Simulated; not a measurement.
# Mg: stress in a strained cell

Mg is deformed so: equal xx and yy strain of -1 %. What stress and forces result, by LAPW, PAW and all-electron datasets made for the crystal?

Program: an electronic-structure code. Level of theory: DFT PBE, scalar-relativistic. These are calculated values, not measurements.

## Step 1: Starting point

It takes space group Im-3m (No. 229, cubic). Conventional cell: a = 2.953 Å, b = 2.953 Å, c = 2.953 Å, α = 90.00°, β = 90.00°, γ = 90.00°. Around Mg (site symmetry m-3m) lie 8 Mg at 2.56 Å.

Coordinates:

```
Mg
1.0
    -1.47650    1.47650    1.47650
     1.47650   -1.47650    1.47650
     1.47650    1.47650   -1.47650
Mg
1
Direct
  0.00000 0.00000 0.00000
```

## Step 2: The deformed structure

Space group Im-3m before, I4/mmm after.

## Step 3: All-electron LAPW

input.yaml reads:

```yaml
crystal:
  lattice:
    - [-1.461735, 1.461735, 1.4765]
    - [1.461735, -1.461735, 1.4765]
    - [1.461735, 1.461735, -1.4765]
  atoms:
    - { symbol: Mg, position: [0.0, 0.0, 0.0] }
kpoints:
  mp_grid: { grid: [16, 16, 16] }
  band_path:
    path:
      - [0.0, 0.0, 0.0]
      - [0.0, 0.0, 0.5]
      - [0.25, 0.25, 0.25]
      - [0.0, 0.5, 0.0]
      - [0.0, 0.0, 0.0]
      - [0.5, 0.5, -0.5]
      - [0.495025, 0.504975, -0.495025]
      - [-0.495025, 0.495025, 0.495025]
      - [0.0, 0.0, 0.0]
    npoints: 5
scf:
  occupations: { method: fermi_dirac, width: 0.05 }
hamiltonian:
  xc: pbe
  pseudopotentials: { kind: all_electron, lapw: { basis_error: 0.00025 } }
output:
  forces: true
  stress: true
  eigenvalues: true
```

Started as:

```bash
> dft run input.yaml --threads 1 --pin off --max-ram 3072MiB --backend cpu --events-out ev --progress --plain --runs-dir out
```

What it wrote (excerpt; [...] marks lines left out):

```text
LAPW: plane waves up to 7.970 Å⁻¹, error target 2.5e-4 eV per atom; small_component_spin mean_spin; Mg in spheres of 1.270 Å, 10 of its electrons in bands, Dirac shells []
[...]
Pseudopotentials: kind: all_electron
Pseudopotential: Mg, LAPW, valence charge 10, Koelling and Harmon's equation, gaussian nucleus
Functional definition: PBE
[...]
Crystal: 1 atoms, lattice volume = 12.619 Å³
Basis set: ecut = 241.98937404839376 eV, 87 PW (Γ), exchange–correlation at level 2
Bands: 9, of which v1, the nominal top of the filled ones, is band 5 counted from 1 (4 counted from 0)
Symmetry: 16 space group operations
Space group: I4/mmm (ITA 139), of the structure as read, at distance tolerance 2.3e-5 Å
k-points: 349 of 4096
[...]
SCF iter   1: F=—  HF=-5450.051187 eV  |F-HF|=—  |Δ(HF+E_count)|=         —  Δρ=1.54e-2  dr2=1.84e-2  ethr=1.84e-4  ⟨swp⟩=3.3  Hψ=25030  notcnv=0
[...]
SCF iter   5: F=-5450.036235 eV  HF=-5450.036235 eV  |F-HF|=4.82e-9  |Δ(HF+E_count)|=   2.75e-7  Δρ=3.06e-6  dr2=6.12e-10  ethr=4.25e-10  ⟨swp⟩=2.5  Hψ=8051  notcnv=0
[...]
NSCF: frozen V_eff on 41 k-points
SCF converged after 5 iterations
Free energy (F): -5450.036235 eV
[...]
E sigma→0 (E₀):  -5450.035093 eV
Entropy (-TS):   -0.002284 eV (-2.284 meV/atom)
Fermi energy:    11.718504 eV
[...]
--- Forces (eV/Å), atoms counted from 1 ---
  atom   1  Mg     0.00000000    -0.00000000     0.00000000
[...]
--- Stress (GPa, compression-positive) ---
       67.531125      -0.000000      -0.000000
       -0.000000      67.531125       0.000000
       -0.000000       0.000000      66.704010
  P = ⅓ Tr σ = 67.2554 GPa (672.554 kbar)
--- Band table (eV; the first three rows and the last of 349) ---
  k-point 0: bands = ["-63.8940", "-30.4961", "-30.4952", "-30.4952", "1.7815", "29.2556", "29.2556", "29.5522", "31.9560"]
[...]
```

Wall time 9.6 s (1 thread of Arm Neoverse V2, shared host); peak memory 0.34 GiB.

This run gives: pressure 67.26 GPa; no gap.

## Step 4: Frozen-core PAW

input.yaml reads:

```yaml
crystal:
  lattice:
    - [-1.461735, 1.461735, 1.4765]
    - [1.461735, -1.461735, 1.4765]
    - [1.461735, 1.461735, -1.4765]
  atoms:
    - { symbol: Mg, position: [0.0, 0.0, 0.0] }
kpoints:
  mp_grid: { grid: [16, 16, 16] }
scf:
  occupations: { method: fermi_dirac, width: 0.05 }
hamiltonian:
  xc: pbe
  pseudopotentials: { kind: paw }
output:
  forces: true
  stress: true
  eigenvalues: true
  efg: { contact_densities: true }
```

Started as:

```bash
> dft run input.yaml --threads 1 --pin off --max-ram 3072MiB --backend cpu --events-out ev --progress --plain --runs-dir out
```

What it wrote (excerpt; [...] marks lines left out):

```text
[...]
Pseudopotentials: kind: paw
Pseudopotential: Mg, paw, valence charge 10, recommended cutoff 420 eV (normal)
Functional definition: PBE
[...]
Crystal: 1 atoms, lattice volume = 12.619 Å³
Basis set: ecut = 420 eV, 233 PW (Γ), exchange–correlation on 36×36×36 points (8 copies of the dense FFT grid, shifted against one another)
Bands: 9, of which v1, the nominal top of the filled ones, is band 5 counted from 1 (4 counted from 0)
Symmetry: 16 space group operations
Space group: I4/mmm (ITA 139), of the structure as read, at distance tolerance 2.3e-5 Å
k-points: 349 of 4096
[...]
SCF iter   1: F=—  HF=-1922.448308 eV  |F-HF|=—  |Δ(HF+E_count)|=         —  Δρ=1.15e-3  dr2=1.30e-4  ethr=1.77e-3  ⟨swp⟩=5.1  Hψ=21669  notcnv=0
[...]
SCF iter   6: F=-1922.448307 eV  HF=-1922.448307 eV  |F-HF|=4.35e-10  |Δ(HF+E_count)|=   2.57e-9  Δρ=2.13e-6  dr2=1.76e-10  ethr=1.86e-11  ⟨swp⟩=2.0  Hψ=9519  notcnv=0
[...]
SCF converged after 6 iterations
Free energy (F): -1922.448307 eV
[...]
E sigma→0 (E₀):  -1922.447163 eV
Entropy (-TS):   -0.002288 eV (-2.288 meV/atom)
Fermi energy:    12.199523 eV
[...]
--- Forces (eV/Å), atoms counted from 1 ---
  atom   1  Mg     0.00000000    -0.00000000    -0.00000000
[...]
--- Stress (GPa, compression-positive) ---
       67.595701      -0.000000      -0.000000
       -0.000000      67.595701       0.000000
       -0.000000       0.000000      66.770187
  P = ⅓ Tr σ = 67.3205 GPa (673.205 kbar)
--- PAW observables at the nuclei: V_zz in 10²¹ V/m², potentials from the cell's mean, atoms counted from 1 ---
  atom   1  Mg V_zz =    +0.066597   η = 0.0000   by run symmetry: allowed
            electrostatic potential = -1106.131155 V   contact ρ = 7802.794290 e/Å³
--- Band table (eV; the first three rows and the last of 349) ---
  k-point 0: bands = ["-63.3816", "-29.9757", "-29.9748", "-29.9748", "2.2618", "29.7375", "29.7375", "30.0349", "32.4381"]
[...]
```

Wall time 2.3 s (1 thread of Arm Neoverse V2, shared host); peak memory 0.3 GiB.

Result: pressure 67.32 GPa; no gap; Vzz Mg 0.07 (η = 0.00) (10²¹ V/m²).

## Step 5: Datasets made for this crystal

input.yaml: that of step 4 with these lines changed.

```diff
@@ -13,3 +13,3 @@
   xc: pbe
-  pseudopotentials: { kind: paw }
+  pseudopotentials: { kind: all_electron, datasets: crystal }
 output:
```

Started as:

```bash
> dft run input.yaml --threads 1 --pin off --max-ram 3072MiB --backend cpu --events-out ev --progress --plain --runs-dir out
```

What it wrote (excerpt; [...] marks lines left out):

```text
[...]
Pseudopotentials: kind: all_electron
Pseudopotential: Mg, paw, valence charge 10, recommended cutoff 160 eV (normal), Koelling and Harmon's equation, gaussian nucleus
Functional definition: PBE
[...]
Crystal: 1 atoms, lattice volume = 12.619 Å³
Basis set: ecut = 160 eV, 55 PW (Γ), exchange–correlation on 24×24×24 points (8 copies of the dense FFT grid, shifted against one another)
Bands: 5, of which v1, the nominal top of the filled ones, is band 1 counted from 1 (0 counted from 0)
Symmetry: 16 space group operations
Space group: I4/mmm (ITA 139), of the structure as read, at distance tolerance 2.3e-5 Å
k-points: 349 of 4096
[...]
SCF iter   1: F=—  HF=-5450.046777 eV  |F-HF|=—  |Δ(HF+E_count)|=         —  Δρ=2.15e-2  dr2=5.64e-2  ethr=2.74e-3  ⟨swp⟩=3.0  Hψ=11000  notcnv=0
[...]
Fermi energy:    11.718527 eV
[...]
  The terms above E_closure are by the made datasets' own strengths, without shells solved beside the bands.
--- Forces (eV/Å), atoms counted from 1 ---
  atom   1  Mg     0.00000000    -0.00000000     0.00000000
[...]
--- Stress (GPa, compression-positive) ---
       67.532074      -0.000000      -0.000000
       -0.000000      67.532074       0.000000
       -0.000000       0.000000      66.704943
  P = ⅓ Tr σ = 67.2564 GPa (672.564 kbar)
  It holds what live shells' own plane waves past their cutoff add
--- PAW observables at the nuclei: V_zz in 10²¹ V/m², potentials from the cell's mean, atoms counted from 1 ---
  atom   1  Mg V_zz =    +0.069634   η = 0.0000   by run symmetry: allowed
            electrostatic potential = -1105.937198 V   contact ρ = 7807.084877 e/Å³
--- Band table (eV; the first three rows and the last of 349) ---
  k-point 0: bands = ["1.7815", "29.2560", "29.2560"]
[...]
```

Wall time 3.4 s (1 thread of Arm Neoverse V2, shared host); peak memory 0.28 GiB.

This run gives: pressure 67.26 GPa; no gap; Vzz Mg 0.07 (η = 0.00) (10²¹ V/m²).

## Step 6: Side by side

Stress (GPa, compression positive):

```
          method     xx     yy     zz    yz    xz    xy
            LAPW  67.53  67.53  66.70  0.00  0.00  0.00
             PAW  67.60  67.60  66.77  0.00  0.00  0.00
crystal datasets  67.53  67.53  66.70  0.00  0.00  0.00
```

| method | pressure (GPa) | Vzz Mg (10²¹ V/m²) | SCF cycles, all passes |
| --- | --- | --- | --- |
| LAPW | 67.26 | – | 5 |
| PAW | 67.32 | 0.07 | 6 |
| crystal datasets | 67.26 | 0.07 | 5 |

## Step 7: Summary of results

| quantity | value |
| --- | --- |
| pressure | LAPW 67.26, PAW 67.32, crystal datasets 67.26 GPa |
| largest shear or deviatoric stress (LAPW) | 0.55 GPa |

In words: The largest part of the stress beyond the pressure is 0.55 GPa in size, in the zz component. No run of the undeformed cell stands beside it, so the pressure holds what the given cell had before the change. PAW: stress within 0.07 GPa of LAPW. Crystal datasets: stress within 0.01 GPa of LAPW.
